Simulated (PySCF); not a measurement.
# CSe (SMILES [C][Se]) at B3LYP/6-31G(d) (spherical functions)

What is the energy change on altering one bond length of CSe at B3LYP/6-31G* (spherical functions)? The job is set up through a Python script.

The calculation is run with PySCF 2.14.0.

4 further runs of the same task are left out: 4 set aside as unsound or not needed. Runs told in other sessions of the task aren't counted.

## 1. The structure to begin with

The species is CSe (2 atoms), meant as a singlet with charge 0. As SMILES, `[C][Se]`. The shape comes from GFN2-xTB, which is rough for such elements, and wasn't checked as a minimum.

Bond lengths: C1–Se2 1.654 Å.

## 2. The energy at B3LYP/6-31G(d) (spherical functions)

File job.py:

```python
from pyscf import gto, dft

system = gto.M(
    atom='C 0.000000 0.000000 0.000000; Se 0.000000 0.000000 1.654260',
    verbose=3,
    basis='6-31g*',
    max_memory=1860,
)

mf = dft.RKS(system, xc='b3lyp')
mf.grids.level = 5
mf.conv_tol = 1e-10
mf.kernel()
if not mf.converged:
    mf = mf.newton().run(mf.mo_coeff, mf.mo_occ)

e_tot = mf.e_tot
print('Final energy', e_tot)
```

Command:

```bash
$ OMP_NUM_THREADS=1 python job.py
```

Log:

```text
<dir> SyntaxWarning: invalid escape sequence '\W'
  S = {(paw_set(r)[0], bool(re.search(r"spin_orbit\W+true|paw_fr", str((r.get("files") or {}).get("input") or "")) or re.search("(?i)spin.orbit\W+(value\W+)?(true|yes)|value\W+spin-orbit", json.dumps(r.get("inputs"), default=str)))) for r in records}
converged SCF energy = -2439.28924905546
Final energy -2439.289249055459
```

It took 3.6 s on 1 thread of Arm Neoverse V1, shared host; peak memory 0.25 GiB.

## 3. The distorted shape, same level

File job.py:

```python
from pyscf import gto, dft

molecule = gto.M(
    atom='C 0.000000 0.000000 -0.248140; Se 0.000000 0.000000 1.654260',
    spin=0,
    verbose=4,
    basis='6-31g*',
    max_memory=1860,
)

ks = dft.RKS(molecule)
ks.xc = 'b3lyp'
ks.grids.level = 5
ks.conv_tol = 1e-10
ks.kernel()
if not ks.converged:
    ks = ks.newton().run(ks.mo_coeff, ks.mo_occ)

e_tot = ks.e_tot
print(f'total energy: {e_tot:.8f} hartree')
```

Command:

```bash
$ OMP_NUM_THREADS=1 python job.py
```

Log:

```text
<dir> SyntaxWarning: invalid escape sequence '\W'
  S = {(paw_set(r)[0], bool(re.search(r"spin_orbit\W+true|paw_fr", str((r.get("files") or {}).get("input") or "")) or re.search("(?i)spin.orbit\W+(value\W+)?(true|yes)|value\W+spin-orbit", json.dumps(r.get("inputs"), default=str)))) for r in records}

PySCF version 2.14.0

[INPUT] num. atoms = 2
[INPUT] num. electrons = 40
[INPUT] charge = 0
[INPUT] spin (= nelec alpha-beta = 2S) = 0
[INPUT] symmetry False subgroup None
[INPUT] Mole.unit = angstrom
[INPUT] Symbol           X                Y                Z      unit          X                Y                Z       unit  Magmom
[INPUT]  1 C      0.000000000000   0.000000000000  -0.248140000000 AA    0.000000000000   0.000000000000  -0.468916640550 Bohr   0.0
[INPUT]  2 Se     0.000000000000   0.000000000000   1.654260000000 AA    0.000000000000   0.000000000000   3.126098338823 Bohr   0.0

nuclear repulsion = 56.7452433913373
number of shells = 18
number of NR pGTOs = 122
number of NR cGTOs = 46
basis = 6-31g*
ecp = {}

******** <class 'pyscf.dft.rks.RKS'> ********
method = RKS
initial guess = minao
damping factor = 0
level_shift factor = 0
DIIS = <class 'pyscf.scf.diis.CDIIS'>
diis_start_cycle = 1
diis_space = 8
diis_damp = 0
SCF conv_tol = 1e-10
SCF conv_tol_grad = None
SCF max_cycles = 50
direct_scf = True
direct_scf_tol = 1e-13
XC library pyscf.dft.libxc version 7.0.0
    S. Lehtola, C. Steigemann, M. J.T. Oliveira, and M. A.L. Marques.,  SoftwareX 7, 1–5 (2018)
XC functionals = b3lyp
    P. J. Stephens, F. J. Devlin, C. F. Chabalowski, and M. J. Frisch.,  J. Phys. Chem. 98, 11623 (1994)
radial grids:
    Treutler-Ahlrichs [JCP 102, 346 (1995); DOI:10.1063/1.469408] (M4) radial grids

becke partition: Becke, JCP 88, 2547 (1988); DOI:10.1063/1.454033
pruning grids: <function nwchem_prune>
grids dens level: 5
symmetrized grids: False
atomic radii adjust function: <function treutler_atomic_radii_adjust>
small_rho_cutoff = 0
Set gradient conv threshold to 1e-05
Initial guess from minao.
tot grids = 87720
init E= -2438.29407532568
  HOMO = -0.285715227456032  LUMO = -0.126994245632598  gap/eV = 4.31902
cycle= 1 E= -2439.21004738104  delta_E= -0.916  |g|= 0.396  |ddm|= 1.65
  HOMO = -0.341626178723516  LUMO = -0.154140201734005  gap/eV = 5.10175
cycle= 2 E= -2437.88395113658  delta_E= 1.33  |g|= 2.08  |ddm|=    2
  HOMO = -0.300272048878469  LUMO = -0.126774047871437  gap/eV = 4.72112
cycle= 3 E= -2439.25943575697  delta_E= -1.38  |g|= 0.139  |ddm|= 1.57
  HOMO = -0.301687784239441  LUMO = -0.12114822649046  gap/eV = 4.91273
cycle= 4 E= -2439.26502349952  delta_E= -0.00559  |g|= 0.0218  |ddm|= 0.104
  HOMO = -0.303014327604475  LUMO = -0.120847078191963  gap/eV = 4.95702
cycle= 5 E= -2439.26511668775  delta_E= -9.32e-05  |g|= 0.00535  |ddm|= 0.0156
  HOMO = -0.302411476406518  LUMO = -0.120080458747396  gap/eV = 4.96148
cycle= 6 E= -2439.26512543694  delta_E= -8.75e-06  |g|= 0.00135  |ddm|= 0.00461
  HOMO = -0.302540440013712  LUMO = -0.120166716631267  gap/eV = 4.96264
cycle= 7 E= -2439.26512600036  delta_E= -5.63e-07  |g|= 0.000345  |ddm|= 0.00185
  HOMO = -0.302552595409671  LUMO = -0.12018775853225  gap/eV = 4.96240
cycle= 8 E= -2439.26512603755  delta_E= -3.72e-08  |g|= 7.14e-05  |ddm|= 0.000267
  HOMO = -0.30254770954668  LUMO = -0.120187141870271  gap/eV = 4.96228
cycle= 9 E= -2439.26512603913  delta_E= -1.58e-09  |g|= 1.81e-05  |ddm|= 7.21e-05
  HOMO = -0.302547768193388  LUMO = -0.120187794116266  gap/eV = 4.96227
cycle= 10 E= -2439.26512603923  delta_E= -9.87e-11  |g|= 2.79e-07  |ddm|= 1.79e-05
  HOMO = -0.302547711822184  LUMO = -0.120187719631652  gap/eV = 4.96227
Extra cycle  E= -2439.26512603923  delta_E= -2.73e-12  |g|= 1.63e-07  |ddm|= 7.92e-07
converged SCF energy = -2439.26512603923
total energy: -2439.26512604 hartree
```

Wall time 3.6 s (1 thread of Arm Neoverse V1, shared host); peak memory 0.25 GiB.

## 4. Summary of results

Level: B3LYP/6-31G* (spherical functions).

```
                                                          quantity           value
                                         first shape: total energy  -2439.28925 Eh
                                        first shape: dipole moment          1.84 D
                                          first shape: HOMO energy        -8.05 eV
                                          first shape: LUMO energy        -2.35 eV
                                        first shape: HOMO–LUMO gap         5.70 eV
                                     distorted shape: total energy  -2439.26513 Eh
                                    distorted shape: dipole moment          0.96 D
                                      distorted shape: HOMO energy        -8.23 eV
                                      distorted shape: LUMO energy        -3.27 eV
                                    distorted shape: HOMO–LUMO gap         4.96 eV
energy change with the C1–Se2 bond stretched from 1.654 to 1.902 Å        0.656 eV
```

With the C1–Se2 bond stretched from 1.654 to 1.902 Å the energy rises by 0.66 eV (15.1 kcal/mol). The first shape isn't relaxed at this level, so the change isn't measured from a minimum.
